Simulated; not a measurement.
# Ga₂H₂ (singlet): trial inputs and their diagnosis at a displaced geometry (v2)

4 inputs are run for Ga₂H₂ (singlet) as typed; the log has to tell whether the result can be used and what must change.

Program: an electronic-structure code, Gaussian basis. Level of theory: the settings change from run to run. These are calculated values, not measurements.

12 further runs of the same task are left out: 5 that didn't finish, 7 set aside as unsound or not needed.

## (1) The system

The geometry is a PBE0/def2-TZVP stationary point (not a proven minimum) with its atoms shifted at random (size 0.100 Å). No spin-orbit coupling is included. 

4 atoms, charge 0, spin multiplicity 1.

Atoms are counted from 1 here; the program's logs count them from 0.

Bond lengths: Ga1–H3 1.849 Å, Ga1–H4 1.894 Å, Ga2–H3 1.839 Å, Ga2–H4 1.931 Å. Angles: H3–Ga1–H4 73.9°, H3–Ga2–H4 73.3°, Ga1–H3–Ga2 109.2°, Ga1–H4–Ga2 103.6°.

## (2) Attempt 1

in.yaml reads:

```yaml
crystal:
  periodic: [false, false, false]
  atoms:
    - {symbol: Ga, position_ang: [0.064568, 0.023750, 1.497144]}
    - {symbol: Ga, position_ang: [-0.100306, 0.032122, -1.503868]}
    - {symbol: H, position_ang: [-0.023685, 1.096765, -0.005787]}
    - {symbol: H, position_ang: [0.059423, -1.152637, 0.012511]}
basis:
  gaussian: {orbitals: STO-3G}
correlation: {method: fic_nevpt4_sd, electrons: outside_noble_gas, active_space: {window: {electrons: 6, orbitals: 3}, states: [{multiplicity: 1, weights: [0.5, 0.5, 0.5, 1]}], root: 2}}
```

Started as:

```
dft run in.yaml --threads 1 --pin off --events-out ev --progress --plain --max-ram 2393MiB
```

The log of the run:

```text
Functional definition: HF
  name "HF"
  cite "Fock, Z. Phys. 61, 126 (1930) doi:10.1007/BF01340294"
  parent pbe
  exchange = exact_x
  correlation = 0
468 factors; integrals over basis functions are off by at most 6.5e-8 eV
mean field evaluation 1: about -103476.1648 eV, gradient 5.5e0 eV
mean field evaluation 2: about -103476.1703 eV, gradient 5.5e0 eV
mean field evaluation 4: about -103476.9355 eV, gradient 3.1e0 eV
mean field evaluation 8: about -103477.4559 eV, gradient 8.4e-1 eV
mean field evaluation 16: about -103477.9316 eV, gradient 2.7e-2 eV
mean field evaluation 32: about -103477.9645 eV, gradient 3.4e-6 eV
mean field evaluation 64: about -103477.9134 eV, gradient 5.1e-1 eV
mean field evaluation 96: about -103477.9639 eV, gradient 3.0e-3 eV
mean field -103477.96452608 eV, -3802.7450564499 hartree, gradient 2.2e-6 eV, S^2 0.000000; 7 other end points of the search recorded, 0 dependent functions left out; unrestricted orbitals would lower it
reference -103477.96452608 eV, -3802.7450564499 hartree; 32, 32 occupied and 6, 6 virtual orbitals, 468 factors
Error: 4 states are sought, and the space of determinants holds 1 states of this symmetry and spin
```

Run time: 1.9 s. Hardware: 1 thread of Arm Neoverse V2, shared host.

Diagnosis: The run stopped with an error. It says: «4 states are sought, and the space of determinants holds 1 states of this symmetry and spin». Cure: ask for fewer states or enlarge the space.

## (3) Attempt 2

in.yaml reads:

```yaml
crystal:
  periodic: [false, false, false]
  atoms:
    - {symbol: Ga, position_ang: [0.064568, 0.023750, 1.497144]}
    - {symbol: Ga, position_ang: [-0.100306, 0.032122, -1.503868]}
    - {symbol: H, position_ang: [-0.023685, 1.096765, -0.005787]}
    - {symbol: H, position_ang: [0.059423, -1.152637, 0.012511]}
basis:
  gaussian: {orbitals: 6-31G}
correlation: {method: fic_mrcisd_q, electrons: outside_noble_gas, active_space: {window: {electrons: 2, orbitals: 2}, states: [{multiplicity: 1, weights: []}]}}
```

The command is unchanged.

The log of the run:

```text
Error: set 0 has no weights, but each of its states needs one positive weight
```

Run time: 0.03 s. Hardware: 1 thread of Arm Neoverse V2, shared host.

What is wrong: The run was refused. The list of states asked for (weights, spin or count) can't be met. Fix: mend what the message names.

## (4) Attempt 3

in.yaml reads:

```yaml
crystal:
  periodic: [false, false, false]
  atoms:
    - {symbol: Ga, position_ang: [0.064568, 0.023750, 1.497144]}
    - {symbol: Ga, position_ang: [-0.100306, 0.032122, -1.503868]}
    - {symbol: H, position_ang: [-0.023685, 1.096765, -0.005787]}
    - {symbol: H, position_ang: [0.059423, -1.152637, 0.012511]}
basis:
  gaussian: {orbitals: cc-pVTZ}
correlation: {method: sc_nevpt2, electrons: outside_noble_gas, active_space: {window: {electrons: 2, orbitals: 2}, places: [1, 2]}}
scf: {lower_state_search: off}
```

The command is unchanged.

The log of the run:

```text
Error: invalid value for `correlation.active_space`: name one of window, places and ras
```

It took 0.03 s on 1 thread of Arm Neoverse V2, shared host.

Diagnosis: The run was refused. The active space is defined twice. Fix: keep one definition.

## (5) Attempt 4

in.yaml reads:

```yaml
crystal:
  periodic: [false, false, false]
  atoms:
    - {symbol: Ga, position_ang: [0.199694, 0.032122, -1.503868]}
    - {symbol: Ga, position_ang: [-0.100306, 0.032122, -1.503868]}
    - {symbol: H, position_ang: [-0.023685, 1.096765, -0.005787]}
    - {symbol: H, position_ang: [0.059423, -1.152637, 0.012511]}
basis:
  gaussian: {orbitals: cc-pVTZ}
correlation: {active_space: {ras: {orbitals: [4, 0, 82], electrons: 8, max_holes: 2, max_particles: 2}, fixed_orbitals: true}}
output: {forces: true}
```

Same command.

The log of the run:

```text
Functional definition: HF
  name "HF"
  cite "Fock, Z. Phys. 61, 126 (1930) doi:10.1007/BF01340294"
  parent pbe
  exchange = exact_x
  correlation = 0
757 factors; integrals over basis functions are off by at most 5.3e-4 eV
mean field evaluation 1: about -96976.9491 eV, gradient 3.7e2 eV
mean field evaluation 2: about -96978.8812 eV, gradient 3.7e2 eV
mean field evaluation 4: about -97120.0892 eV, gradient 4.4e1 eV
mean field evaluation 8: about -97126.8195 eV, gradient 6.6e-1 eV
mean field evaluation 16: about -97126.9173 eV, gradient 1.6e-1 eV
mean field evaluation 32: about -97127.0437 eV, gradient 7.9e-1 eV
mean field evaluation 64: about -97127.0850 eV, gradient 1.1e0 eV
mean field evaluation 96: about -97127.0901 eV, gradient 1.9e-1 eV
mean field evaluation 128: about -97124.9525 eV, gradient 2.0e1 eV
mean field evaluation 160: about -97127.0094 eV, gradient 1.0e0 eV
mean field evaluation 192: about -97085.5427 eV, gradient 1.5e2 eV
mean field evaluation 224: about -97124.5621 eV, gradient 1.6e0 eV
mean field evaluation 256: about -97126.9452 eV, gradient 8.7e-3 eV
mean field evaluation 288: about -97127.0158 eV, gradient 5.5e-2 eV
a density is far from that of the atoms, so the factors are made again for it
1032 factors; integrals over basis functions are off by at most 1.5e-4 eV
mean field evaluation 320: about -97126.9224 eV, gradient 1.3e-1 eV
mean field evaluation 352: about -97127.0407 eV, gradient 4.4e-1 eV
mean field evaluation 384: about -97127.0505 eV, gradient 2.4e-1 eV
mean field evaluation 416: about -97116.2217 eV, gradient 1.5e1 eV
mean field evaluation 448: about -97127.0012 eV, gradient 3.9e-1 eV
mean field evaluation 480: about -96979.3965 eV, gradient 3.7e2 eV
mean field evaluation 512: about -97079.9095 eV, gradient 1.4e2 eV
Error: SIGTERM received: run cancelled behind 531 evaluations of the mean field
```

It took 79 s on 1 thread of Arm Neoverse V2, shared host.

What is wrong: The run was cut at its time limit. One atom lies on top of another. The shortest distance is 0.30 Å, against 1.84 Å in the geometry of step 1. Cure: restore its position.

## (6) Summary

| attempt | level | ended | cause | time |
| --- | --- | --- | --- | --- |
| 1 | NEVPT4(SD)(6,3)/STO-3G | stopped by an error | 4 states are sought, and the space of determinants holds 1 states of this symmetry and spin | 1.9 s |
| 2 | MRCISD+Q(2,2)/6-31G | refused | the list of states asked for (weights, spin or count) can't be met | 0.03 s |
| 3 | NEVPT2(2,2)/cc-pVTZ | refused | the active space is defined twice | 0.03 s |
| 4 | CISD/cc-pVTZ | cut at its time limit | one atom lies on top of another | 79 s |

1 stopped by an error, 2 refused, 1 cut at its time limit.
